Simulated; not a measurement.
# CoSi: a trial structure relaxed, part 2 of 3

Where does CoSi go from the start given, structure reported for this formula (P2_13, No. 198)?

DFT r2SCAN, scalar-relativistic, plane waves, PAW. The steps go on from the part before.

**3. Coarse relaxation (candidate A)**

The COD entry's cell or inner coordinates are ideal or old and differ from later refinements, so a difference from it is no clean test against experiment.

input.yaml

```yaml
crystal:
  lattice:
    - [4.438, 0.0, 0.0]
    - [0.0, 4.438, 0.0]
    - [0.0, 0.0, 4.438]
  atoms:
    - { symbol: Co, position: [0.14, 0.14, 0.14] }
    - { symbol: Co, position: [0.36, 0.86, 0.64] }
    - { symbol: Co, position: [0.64, 0.36, 0.86] }
    - { symbol: Co, position: [0.86, 0.64, 0.36] }
    - { symbol: Si, position: [0.843, 0.843, 0.843] }
    - { symbol: Si, position: [0.657, 0.157, 0.343] }
    - { symbol: Si, position: [0.343, 0.657, 0.157] }
    - { symbol: Si, position: [0.157, 0.343, 0.657] }
basis:
  ecutwfc: 500
kpoints:
  mp_grid: { grid: [4, 4, 4] }
hamiltonian:
  xc: r2scan
scf:
  occupations: { method: gaussian, width: 0.1 }
  lower_state_search: "off"
output:
  forces: true
  stress: true
  eigenvalues: true
relax:
  adjacent_minimum: "off"
  f_tol: 0.04
  max_steps: 70
  cell: { stress_tol: 0.4 }
```

On the command line:

```bash
$ dft run input.yaml --threads 1 --pin off --max-ram 3072MiB --backend cpu --events-out ev --progress --plain --runs-dir out
```

What it wrote:

```text
Warning: RAYON_NUM_THREADS=1 ignored (pool sized by the plan → 1); use --threads N
Engine: dft, x86_64-unknown-linux-gnu
Pseudopotentials: kind: paw
Pseudopotential: Co, paw, valence charge 17, recommended cutoff 500 eV (meta_gga), Co.paw
Pseudopotential: Si, paw, valence charge 4, recommended cutoff 500 eV (meta_gga), Si.paw
Functional definition: r2SCAN
  parameter k0 = 0.174
  parameter k1 = 0.065
  parameter a1 = 4.9479
  exchange = r2scan_x(k0 = k0, k1 = k1, a1 = a1)
  correlation = r2scan_c
Crystal: 8 atoms, lattice volume = 87.410 Å³
Basis set: ecut = 500 eV, 2205 PW (Γ), exchange–correlation on 144×144×144 points (64 copies of the dense FFT grid, shifted against one another)
Bands: 51, of which v1, the nominal top of the filled ones, is band 42 counted from 1 (41 counted from 0)
Symmetry: 12 space group operations
Space group: P213 (ITA 198), of the structure as read, at distance tolerance 4.4e-5 Å
k-points: 11 of 64 (time reversal used)
Non-local potential: Co, projectors of the file, l = 0: 3, l = 1: 2, l = 2: 3, l = 3: 1
Non-local potential: Si, projectors of the file, l = 0: 2, l = 1: 2, l = 2: 2
PAW form: soft (Blöchl's): semilocal exchange-correlation on the pseudo side does not see the compensation charge
PAW frozen core: Co, regenerated for the run's functional (the file was generated under x = pbe(κ = 0.804, μ = 0.2195149727645171), c = pbe(β = 0.06672455060314922))
PAW frozen core: Si, regenerated for the run's functional (the file was generated under x = pbe(κ = 0.804, μ = 0.2195149727645171), c = pbe(β = 0.06672455060314922))
PAW one-centre angular grid: Co, 590 points (default); XC on 160 Gauss nodes
PAW one-centre angular grid: Si, 302 points (default); XC on 160 Gauss nodes
Initial density: superposition of atomic densities (neutral atoms: chi_scale 0, normalization atom), corrected by the library's trained network
Initial wavefunctions: pseudopotential atomic-orbital guess
Functional: x = r2scan, c = r2scan; τ floored in thin density (d = 2e-4 eV/Å³)
SCF iter   1: F=-23085.941976 eV  HF=-23086.027498 eV  |F-HF|=8.55e-2  |Δ(HF+E_count)|=         —  Δρ=2.61e-2  dr2=4.54e-1  dr2_τ=2.09e-1  ethr=1.77e-3  ⟨swp⟩=6.8  Hψ=2266  notcnv=0  defer=2
preconditioner: auto → Resta (q_TF=auto, 2.710 Å⁻¹)  ε∞=17.2  [insulator: Δε(μ)=0.314 eV  Ē_g=7.111 eV  σ=0.100 eV  W_gap=0.68  n_scr=26 (ndim 8)  ℏωp=28.6 eV  f_vac=0.000  D(μ)=1.72/eV (n_scr^D=6)  ε∞_Penn≈17.2]
SCF iter   2: F=-23086.092473 eV  HF=-23086.260926 eV  |F-HF|=1.68e-1  |Δ(HF+E_count)|=   2.33e-1  Δρ=1.77e-2  dr2=1.44e-1  dr2_τ=1.63e-3  ethr=5.41e-4  ⟨swp⟩=2.0  Hψ=1036  notcnv=0  defer=27
SCF iter   3: F=-23086.208070 eV  HF=-23086.234916 eV  |F-HF|=2.68e-2  |Δ(HF+E_count)|=   2.60e-2  Δρ=7.23e-3  dr2=3.91e-2  dr2_τ=4.68e-4  ethr=1.71e-4  ⟨swp⟩=2.0  Hψ=855  notcnv=0  defer=27
SCF iter   4: F=-23086.230116 eV  HF=-23086.230561 eV  |F-HF|=4.45e-4  |Δ(HF+E_count)|=   4.36e-3  Δρ=1.80e-3  dr2=2.21e-3  dr2_τ=7.88e-5  ethr=4.65e-5  ⟨swp⟩=2.2  Hψ=699  notcnv=0  defer=27
SCF iter   5: F=-23086.230313 eV  HF=-23086.230769 eV  |F-HF|=4.56e-4  |Δ(HF+E_count)|=   2.08e-4  Δρ=1.18e-3  dr2=7.27e-4  dr2_τ=5.35e-5  ethr=2.63e-6  ⟨swp⟩=2.0  Hψ=875  notcnv=0  defer=27
SCF iter   6: F=-23086.230708 eV  HF=-23086.230708 eV  |F-HF|=2.87e-7  |Δ(HF+E_count)|=   6.08e-5  Δρ=3.34e-4  dr2=5.18e-5  dr2_τ=1.54e-6  ethr=8.66e-7  ⟨swp⟩=2.0  Hψ=773  notcnv=0  defer=27
SCF iter   7: F=-23086.230741 eV  HF=-23086.230742 eV  |F-HF|=4.67e-7  |Δ(HF+E_count)|=   3.39e-5  Δρ=6.49e-5  dr2=2.85e-6  dr2_τ=1.46e-7  ethr=6.17e-8  ⟨swp⟩=2.6  Hψ=870  notcnv=0  defer=27
SCF iter   8: F=-23086.230742 eV  HF=-23086.230743 eV  |F-HF|=3.77e-7  |Δ(HF+E_count)|=   9.40e-7  Δρ=3.10e-5  dr2=6.27e-7  dr2_τ=3.98e-8  ethr=3.40e-9  ⟨swp⟩=2.4  Hψ=1012  notcnv=0  defer=27
SCF iter   9: F=-23086.230743 eV  HF=-23086.230743 eV  |F-HF|=2.32e-9  |Δ(HF+E_count)|=   1.73e-8  Δρ=6.09e-6  dr2=1.89e-8  dr2_τ=2.92e-10  ethr=1.19e-10  ⟨swp⟩=8.0  Hψ=2523  notcnv=0
SCF 1 converged in 9 iterations: F = -23086.230743 eV  dr2 = 1.89e-8
relax step   1: F+E_penalty+E_count = -23086.23074280 eV  Δ(F+E_penalty+E_count) = +0.000e0 eV  max|allowed force component| = 1.316e-1 eV/Å  Δτ_max = 0.0000 Å  P = -7.640 GPa  Ω = 87.410 Å³  (9 SCF iters, dr2 threshold 1.00e-7 eV, accepted)
Crystal: 8 atoms, lattice volume = 85.641 Å³
Basis set: ecut = 500 eV, 2109 PW (Γ), exchange–correlation on 144×144×144 points (64 copies of the dense FFT grid, shifted against one another)
Initial density: handed on by an earlier stage of this run
Initial wavefunctions: those handed on with the density
iter 1 solved again at ethr=7.80e-6 eV; its pass at ethr=3.10e-3 eV (dr2=6.55e-3 eV) is discarded
SCF iter   1: F=-23086.296004 eV  HF=-23086.237470 eV  |F-HF|=5.85e-2  |Δ(HF+E_count)|=         —  Δρ=3.58e-3  dr2=6.91e-3  dr2_τ=1.48e-1  ethr=7.80e-6  ⟨swp⟩=1.5  Hψ=2766  notcnv=0
preconditioner: auto → Resta (q_TF=auto, 2.720 Å⁻¹)  ε∞=17.1  [insulator: Δε(μ)=0.307 eV  Ē_g=7.219 eV  σ=0.100 eV  W_gap=0.58  n_scr=26 (ndim 8)  ℏωp=28.9 eV  f_vac=0.000  D(μ)=1.72/eV (n_scr^D=6)  ε∞_Penn≈17.1]
SCF iter   2: F=-23086.297157 eV  HF=-23086.302776 eV  |F-HF|=5.62e-3  |Δ(HF+E_count)|=   6.53e-2  Δρ=3.55e-3  dr2=6.58e-3  dr2_τ=1.46e-4  ethr=7.80e-6  ⟨swp⟩=2.0  Hψ=1127  notcnv=0
SCF iter   3: F=-23086.301959 eV  HF=-23086.302021 eV  |F-HF|=6.17e-5  |Δ(HF+E_count)|=   7.55e-4  Δρ=8.45e-4  dr2=4.80e-4  dr2_τ=4.24e-5  ethr=7.80e-6  ⟨swp⟩=2.0  Hψ=772  notcnv=0
SCF iter   4: F=-23086.302003 eV  HF=-23086.302083 eV  |F-HF|=8.04e-5  |Δ(HF+E_count)|=   6.21e-5  Δρ=4.70e-4  dr2=1.83e-4  dr2_τ=1.23e-5  ethr=5.72e-7  ⟨swp⟩=2.4  Hψ=881  notcnv=0
SCF iter   5: F=-23086.302050 eV  HF=-23086.302061 eV  |F-HF|=1.04e-5  |Δ(HF+E_count)|=   2.24e-5  Δρ=1.41e-4  dr2=1.61e-5  dr2_τ=1.63e-7  ethr=2.18e-7  ⟨swp⟩=2.2  Hψ=1029  notcnv=0
SCF iter   6: F=-23086.302057 eV  HF=-23086.302062 eV  |F-HF|=5.08e-6  |Δ(HF+E_count)|=   1.31e-6  Δρ=1.62e-4  dr2=1.07e-5  dr2_τ=1.74e-7  ethr=1.91e-8  ⟨swp⟩=2.0  Hψ=788  notcnv=0
SCF iter   7: F=-23086.302062 eV  HF=-23086.302062 eV  |F-HF|=1.32e-7  |Δ(HF+E_count)|=   3.86e-8  Δρ=3.10e-5  dr2=4.52e-7  dr2_τ=1.34e-8  ethr=9.52e-10  ⟨swp⟩=3.3  Hψ=2320  notcnv=0
SCF 2 converged in 7 iterations: F = -23086.302062 eV  dr2 = 4.52e-7
relax step   2: F+E_penalty+E_count = -23086.30206182 eV  Δ(F+E_penalty+E_count) = -7.132e-2 eV  max|allowed force component| = 1.315e-1 eV/Å  Δτ_max = 0.0103 Å  P = -3.344 GPa  Ω = 85.641 Å³  energy of the carried Pulay correction = +8.191e-4 eV  (7 SCF iters, dr2 threshold 8.00e-7 eV, accepted)
Crystal: 8 atoms, lattice volume = 83.972 Å³
Basis set: ecut = 500 eV, 2103 PW (Γ), exchange–correlation on 144×144×144 points (64 copies of the dense FFT grid, shifted against one another)
iter 1 solved again at ethr=2.51e-5 eV; its pass at ethr=3.10e-3 eV (dr2=2.11e-2 eV) is discarded
SCF iter   1: F=-23086.316078 eV  HF=-23086.155756 eV  |F-HF|=1.60e-1  |Δ(HF+E_count)|=         —  Δρ=5.75e-3  dr2=2.12e-2  dr2_τ=5.36e-1  ethr=2.51e-5  ⟨swp⟩=1.3  Hψ=2978  notcnv=0
preconditioner: auto → Resta (q_TF=auto, 2.728 Å⁻¹)  ε∞=16.8  [insulator: Δε(μ)=0.321 eV  Ē_g=7.354 eV  σ=0.100 eV  W_gap=0.55  n_scr=26 (ndim 8)  ℏωp=29.2 eV  f_vac=0.000  D(μ)=1.65/eV (n_scr^D=6)  ε∞_Penn≈16.8]
SCF iter   2: F=-23086.325919 eV  HF=-23086.332891 eV  |F-HF|=6.97e-3  |Δ(HF+E_count)|=   1.77e-1  Δρ=4.18e-3  dr2=9.30e-3  dr2_τ=6.16e-4  ethr=2.51e-5  ⟨swp⟩=2.0  Hψ=1166  notcnv=0
SCF iter   3: F=-23086.329886 eV  HF=-23086.332166 eV  |F-HF|=2.28e-3  |Δ(HF+E_count)|=   7.26e-4  Δρ=2.14e-3  dr2=3.07e-3  dr2_τ=7.48e-5  ethr=1.11e-5  ⟨swp⟩=2.0  Hψ=855  notcnv=0
SCF iter   4: F=-23086.331513 eV  HF=-23086.331735 eV  |F-HF|=2.21e-4  |Δ(HF+E_count)|=   4.31e-4  Δρ=8.07e-4  dr2=5.58e-4  dr2_τ=2.20e-5  ethr=3.65e-6  ⟨swp⟩=2.8  Hψ=840  notcnv=0
SCF iter   5: F=-23086.331596 eV  HF=-23086.331625 eV  |F-HF|=2.82e-5  |Δ(HF+E_count)|=   1.10e-4  Δρ=3.19e-4  dr2=6.70e-5  dr2_τ=1.16e-6  ethr=6.65e-7  ⟨swp⟩=2.0  Hψ=834  notcnv=0
SCF iter   6: F=-23086.331602 eV  HF=-23086.331611 eV  |F-HF|=8.94e-6  |Δ(HF+E_count)|=   1.37e-5  Δρ=1.90e-4  dr2=1.59e-5  dr2_τ=2.86e-7  ethr=7.98e-8  ⟨swp⟩=2.2  Hψ=831  notcnv=0
SCF iter   7: F=-23086.331610 eV  HF=-23086.331610 eV  |F-HF|=2.10e-7  |Δ(HF+E_count)|=   1.18e-6  Δρ=4.00e-5  dr2=6.00e-7  dr2_τ=3.59e-8  ethr=9.52e-10  ⟨swp⟩=4.5  Hψ=2489  notcnv=0
SCF 3 converged in 7 iterations: F = -23086.331610 eV  dr2 = 6.00e-7
relax step   3: F+E_penalty+E_count = -23086.33160957 eV  Δ(F+E_penalty+E_count) = -2.955e-2 eV  max|allowed force component| = 5.300e-2 eV/Å  Δτ_max = 0.0238 Å  P = +0.902 GPa  Ω = 83.972 Å³  energy of the carried Pulay correction = +1.607e-3 eV  (7 SCF iters, dr2 threshold 8.00e-7 eV, accepted)
Crystal: 8 atoms, lattice volume = 84.115 Å³
iter 1 solved again at ethr=1.97e-6 eV; its pass at ethr=3.10e-3 eV (dr2=1.66e-3 eV) is discarded
SCF iter   1: F=-23086.332747 eV  HF=-23086.323732 eV  |F-HF|=9.02e-3  |Δ(HF+E_count)|=         —  Δρ=1.40e-3  dr2=1.57e-3  dr2_τ=3.54e-2  ethr=1.97e-6  ⟨swp⟩=2.0  Hψ=2197  notcnv=0
preconditioner: auto → Resta (q_TF=auto, 2.728 Å⁻¹)  ε∞=16.9  [insulator: Δε(μ)=0.314 eV  Ē_g=7.327 eV  σ=0.100 eV  W_gap=0.54  n_scr=26 (ndim 8)  ℏωp=29.2 eV  f_vac=0.000  D(μ)=1.62/eV (n_scr^D=6)  ε∞_Penn≈16.9]
SCF iter   2: F=-23086.333711 eV  HF=-23086.333823 eV  |F-HF|=1.12e-4  |Δ(HF+E_count)|=   1.01e-2  Δρ=5.47e-4  dr2=2.67e-4  dr2_τ=5.06e-5  ethr=1.87e-6  ⟨swp⟩=2.0  Hψ=1070  notcnv=0
SCF iter   3: F=-23086.333696 eV  HF=-23086.333739 eV  |F-HF|=4.29e-5  |Δ(HF+E_count)|=   8.39e-5  Δρ=2.80e-4  dr2=7.44e-5  dr2_τ=4.62e-6  ethr=3.18e-7  ⟨swp⟩=2.0  Hψ=850  notcnv=0
SCF iter   4: F=-23086.333682 eV  HF=-23086.333729 eV  |F-HF|=4.78e-5  |Δ(HF+E_count)|=   9.91e-6  Δρ=3.21e-4  dr2=5.08e-5  dr2_τ=4.17e-7  ethr=8.86e-8  ⟨swp⟩=2.0  Hψ=833  notcnv=0
SCF iter   5: F=-23086.333721 eV  HF=-23086.333721 eV  |F-HF|=4.72e-7  |Δ(HF+E_count)|=   8.28e-6  Δρ=7.21e-5  dr2=1.82e-6  dr2_τ=2.76e-8  ethr=6.05e-8  ⟨swp⟩=2.0  Hψ=751  notcnv=0
SCF iter   6: F=-23086.333721 eV  HF=-23086.333721 eV  |F-HF|=2.19e-7  |Δ(HF+E_count)|=   2.40e-8  Δρ=2.33e-5  dr2=3.39e-7  dr2_τ=7.95e-9  ethr=9.52e-10  ⟨swp⟩=6.0  Hψ=2437  notcnv=0
SCF 4 converged in 6 iterations: F = -23086.333721 eV  dr2 = 3.39e-7
relax step   4: F+E_penalty+E_count = -23086.33372082 eV  Δ(F+E_penalty+E_count) = -2.111e-3 eV  max|allowed force component| = 1.803e-2 eV/Å  Δτ_max = 0.0064 Å  P = +0.342 GPa  Ω = 84.115 Å³  energy of the carried Pulay correction = +1.539e-3 eV  (6 SCF iters, dr2 threshold 8.00e-7 eV, accepted)
Basis set: ecut = 500 eV, 2103 PW (Γ), exchange–correlation on 128×128×128 points (64 copies of the dense FFT grid, shifted against one another)
Initial wavefunctions: pseudopotential atomic-orbital guess (no wavefunctions were taken with the density)
iter 1 solved again at ethr=1.67e-6 eV; its pass at ethr=3.10e-3 eV (dr2=1.40e-3 eV) is discarded
SCF iter   1: F=-23086.332386 eV  HF=-23086.332388 eV  |F-HF|=1.61e-6  |Δ(HF+E_count)|=         —  Δρ=8.31e-5  dr2=1.29e-6  dr2_τ=3.24e-6  ethr=1.67e-6  ⟨swp⟩=3.0  Hψ=3501  notcnv=0
eigensolver tolerance schedule: the retry pair's looser diagonalisation over-reported the residual by 1084.72 of it (diagonalisation noise at 1.40 of the residual, at the tolerance the schedule requests for it); recorded, not acted on — ethr = c·dr2/N_el stays at c = 1.0e-1
preconditioner: auto → Resta (q_TF=auto, 2.728 Å⁻¹)  ε∞=16.9  [insulator: Δε(μ)=0.311 eV  Ē_g=7.329 eV  σ=0.100 eV  W_gap=0.53  n_scr=26 (ndim 8)  ℏωp=29.2 eV  f_vac=0.000  D(μ)=1.61/eV (n_scr^D=6)  ε∞_Penn≈16.9]
SCF iter   2: F=-23086.332359 eV  HF=-23086.332368 eV  |F-HF|=8.85e-6  |Δ(HF+E_count)|=   1.99e-5  Δρ=1.66e-4  dr2=1.47e-5  dr2_τ=5.93e-7  ethr=1.54e-9  ⟨swp⟩=2.9  Hψ=1137  notcnv=0
SCF iter   3: F=-23086.332364 eV  HF=-23086.332367 eV  |F-HF|=3.14e-6  |Δ(HF+E_count)|=   3.59e-7  Δρ=7.01e-5  dr2=1.72e-6  dr2_τ=2.32e-7  ethr=1.54e-9  ⟨swp⟩=2.0  Hψ=1026  notcnv=0
SCF iter   4: F=-23086.332367 eV  HF=-23086.332367 eV  |F-HF|=6.01e-8  |Δ(HF+E_count)|=   7.63e-7  Δρ=1.74e-5  dr2=8.23e-8  dr2_τ=9.13e-9  ethr=1.54e-9  ⟨swp⟩=2.7  Hψ=1000  notcnv=0
SCF iter   5: F=-23086.332367 eV  HF=-23086.332367 eV  |F-HF|=2.79e-8  |Δ(HF+E_count)|=   1.08e-7  Δρ=8.55e-6  dr2=3.78e-8  dr2_τ=2.46e-9  ethr=9.79e-11  ⟨swp⟩=2.0  Hψ=1026  notcnv=0
SCF iter   6: F=-23086.332367 eV  HF=-23086.332367 eV  |F-HF|=1.53e-10  |Δ(HF+E_count)|=   1.03e-9  Δρ=1.31e-6  dr2=7.18e-10  dr2_τ=4.40e-11  ethr=6.10e-12  ⟨swp⟩=3.5  Hψ=2099  notcnv=0
SCF 5 converged in 6 iterations: F = -23086.332367 eV  dr2 = 7.18e-10
relax step   5: F+E_penalty+E_count = -23086.33236662 eV  Δ(F+E_penalty+E_count) = +1.354e-3 eV  max|allowed force component| = 1.801e-2 eV/Å  Δτ_max = 0.0000 Å  P = +0.321 GPa  Ω = 84.115 Å³  stress off target by 3.21e-1 GPa  SCF on the basis re-selected at this cell (its energy is not comparable with the rows above)  (6 SCF iters)
basis re-selected at this cell: Δ(F+E_penalty+E_count) = +1.354e-3 eV, ΔP = -0.021 GPa vs the last step (what re-selecting the basis moved, of the pressure what is left beyond the Pulay correction that the steps carried, after the strain that the cell walked since its last selection, with what the two solves' SCF thresholds leave and, on support functions, any second-order correction that the steps lacked; it is no measure of the basis error at this ecutwfc). The dense FFT grid was sized anew with the basis: this SCF ran on 32×32×32 points, the steps before it on 36×36×36, so part of this shift can come from that change (see relax.cell in the input reference). This SCF's stress stands 3.21e-1 GPa from its target on what of the cell is left free (relax.cell.stress_tol is 4.00e-1 GPa) and its largest allowed force component is 1.80e-2 eV/Å (relax.f_tol is 4.00e-2 eV/Å): within both
SCF converged after 6 iterations
Free energy (F): -23086.332367 eV
Harris-Foulkes:  -23086.332367 eV  (|F-HF|=1.53e-10)
Internal energy: -23086.324329 eV  (E = F + TS)
E sigma→0 (E₀):  -23086.328348 eV
Entropy (-TS):   -0.008038 eV (-1.005 meV/atom)
Fermi energy:    17.283716 eV
--- Per-component energies (eV) ---
  E_band       = -992.155727
  E_kinetic    = 2021.730774
  E_local      = -14059.041976  (includes V_loc(G=0)·N_el)
  E_nonlocal   = 1928.961639
  E_hartree    = 6126.008236
  E_xc         = -851.512058
  E_vxc        = -1143.849178  (∫ρ·V_xc dr)
  E_paw        = -8183.670310  (= ΣΔE_a)
  E_vpaw       = -2061.379093  (= ΣTr[D̂ρ^β])
  E_aug_tail   = 0.000158  (compensation charges beyond the density's cutoff)
  E_vtau       = 69.402377  (kinetic-family band-sum trace: ∫τ·v_τ [+ j·A + Jᵃ·Aᵃ] dr)
  E_ewald      = -10067.314236
  E_core_change = -1.486557  (= ΣΔE_core)
  E_smearing   = -0.008038  (= −TS)
  E_closure    = 0.000000  (closes the sum)
  Σ components = -23086.332367   (vs F -23086.332367, Δ=0.00e0)
--- Forces (eV/Å), atoms counted from 1 ---
  atom   1  Co     0.01801338     0.01801338     0.01801338
  atom   2  Co    -0.01801338    -0.01801338     0.01801338
  atom   3  Co     0.01801338    -0.01801338    -0.01801338
  atom   4  Co    -0.01801338     0.01801338    -0.01801338
  atom   5  Si     0.00809201     0.00809201     0.00809201
  atom   6  Si    -0.00809201    -0.00809201     0.00809201
  atom   7  Si     0.00809201    -0.00809201    -0.00809201
  atom   8  Si    -0.00809201     0.00809201    -0.00809201
  max |Σ_I F_I| component: 1.32e-16 eV/Å
--- Stress (GPa, compression-positive) ---
        0.321277      -0.000000       0.000000
       -0.000000       0.321277       0.000000
        0.000000       0.000000       0.321277
  P = ⅓ Tr σ = 0.3213 GPa (3.213 kbar)
--- Band table (eV; the first three rows and the last of 11) ---
  k-point 0: bands = ["-81.0917", "-81.0783", "-81.0783", "-81.0783", "-43.0256", "-43.0256", "-43.0256", "-42.9756", "-42.9610", "-42.9610", "-42.9610", "-42.9180", "-42.9180", "-42.8996", "-42.8996", "-42.8996", "2.5197", "8.4833", "8.4833", "8.4833", "11.2549", "11.2549", "11.2549", "13.1547", "13.1547", "13.1547", "13.8734", "13.8994", "13.8994", "14.3248", "14.3248", "14.3248", "14.7269", "14.7269", "14.7269", "16.2459", "16.2459", "16.2459", "16.3964", "16.3964", "17.2779", "17.2779", "17.2779", "20.1432", "20.1432", "20.1432", "20.4294", "20.4294", "21.1225", "21.1225", "21.1225"]
  k-point 1: bands = ["-81.0902", "-81.0818", "-81.0778", "-81.0767", "-43.0328", "-43.0281", "-43.0118", "-42.9814", "-42.9726", "-42.9665", "-42.9422", "-42.9167", "-42.9121", "-42.9044", "-42.9034", "-42.8990", "3.0212", "6.5565", "8.7986", "9.6112", "10.5669", "11.4932", "11.8309", "12.4021", "12.6189", "13.3860", "14.0025", "14.0078", "14.2406", "14.3449", "14.3715", "14.4142", "14.6112", "14.7731", "15.1077", "15.8271", "16.0709", "16.2864", "16.4210", "16.5473", "16.9167", "17.0924", "18.0590", "19.1390", "19.2148", "19.4316", "19.9703", "21.1421", "21.5881", "21.6649", "22.3609"]
  k-point 2: bands = ["-81.0863", "-81.0863", "-81.0769", "-81.0769", "-43.0325", "-43.0325", "-42.9955", "-42.9955", "-42.9734", "-42.9734", "-42.9232", "-42.9232", "-42.9078", "-42.9078", "-42.9033", "-42.9033", "4.4585", "4.4585", "9.6153", "9.6153", "10.9907", "10.9907", "11.7115", "11.7115", "13.2621", "13.2621", "13.8531", "13.8531", "14.1769", "14.1769", "14.4062", "14.4062", "14.9186", "14.9186", "15.3891", "15.3891", "16.1139", "16.1139", "16.5473", "16.5473", "16.7609", "16.7609", "18.3704", "18.3704", "18.9993", "18.9993", "21.8694", "21.8694", "22.0600", "22.0600", "22.6474"]
  k-point 10: bands = ["-81.0816", "-81.0816", "-81.0816", "-81.0816", "-43.0191", "-43.0191", "-43.0191", "-43.0191", "-42.9502", "-42.9502", "-42.9502", "-42.9502", "-42.8989", "-42.8989", "-42.8989", "-42.8989", "7.1357", "7.1357", "7.1357", "7.1357", "9.6973", "9.6973", "9.6973", "9.6973", "13.9616", "13.9616", "13.9616", "13.9616", "14.1789", "14.1789", "14.1789", "14.1789", "15.8028", "15.8028", "15.8028", "15.8028", "15.9246", "15.9246", "15.9246", "15.9246", "17.0679", "17.0679", "17.0679", "17.0679", "23.3347", "23.3347", "23.3347", "23.3347", "23.5349", "23.5349", "23.5349"]
--- Relaxed structure (4 steps of the walk, 4 accepted, 1 SCFs on fresh bases) ---
  F+E_penalty+E_count = -23086.33236662 eV   max|allowed force component| = 1.801e-2 eV/Å   (the final SCF, on the basis selected at the relaxed cell)
  cell:  # Å, volume = 84.1154 Å³
    - [4.381523092359324, 1.925929944387236e-34, 1.0271626370065257e-33]
    - [8.345696425678021e-34, 4.381523092359324, -1.4444474582904269e-34]
    - [1.0271626370065257e-33, 1.1234591342258874e-34, 4.381523092359324]
  atoms:
    - { symbol: Co, position: [0.14526491824181773, 0.14526491824181773, 0.14526491824181773] }
    - { symbol: Co, position: [0.3547350817581822, 0.8547350817581822, 0.6452649182418178] }
    - { symbol: Co, position: [0.6452649182418178, 0.3547350817581822, 0.8547350817581822] }
    - { symbol: Co, position: [0.8547350817581822, 0.6452649182418178, 0.3547350817581822] }
    - { symbol: Si, position: [0.8434792223609882, 0.8434792223609882, 0.8434792223609882] }
    - { symbol: Si, position: [0.6565207776390118, 0.15652077763901182, 0.34347922236098827] }
    - { symbol: Si, position: [0.34347922236098827, 0.6565207776390118, 0.15652077763901182] }
    - { symbol: Si, position: [0.15652077763901182, 0.34347922236098827, 0.6565207776390118] }
```

It took 60 s on 1 thread of Intel Xeon Platinum 8259CL at 2.50GHz (Skylake/Cascade Lake), shared host; peak memory 0.58 GiB.

Relaxation path:

```
step  energy from step 1 (eV/cell)  largest force component (eV/Å)  pressure (GPa)  volume (Å³)
   1                        0.0000                          0.1316           -7.64        87.41
   2                       -0.0713                          0.1315           -3.34        85.64
   3                       -0.1009                          0.0530            0.90        83.97
   4                       -0.1030                          0.0180            0.34        84.12
   5                       -0.1016                          0.0180            0.32        84.12
```

Step 1 is the start. Step 5 repeats the geometry before it on a plane-wave basis chosen anew for that cell, so its energy need not be comparable with the rows above.

|  | before | after | change |
| --- | --- | --- | --- |
| a (Å) | 4.438 | 4.382 | -1.3 % |
| b (Å) | 4.438 | 4.382 | -1.3 % |
| c (Å) | 4.438 | 4.382 | -1.3 % |
| volume (Å³/atom) | 10.93 | 10.51 | -3.8 % |
| shortest distance (Å) | 2.283 | 2.290 | +0.3 % |
| space group (0.01 Å) | P2_13 | P2_13 | same |

The run keeps the 12 symmetry operations of the start, so it could not have lowered the symmetry.

(Continued in part 3 of 3.)
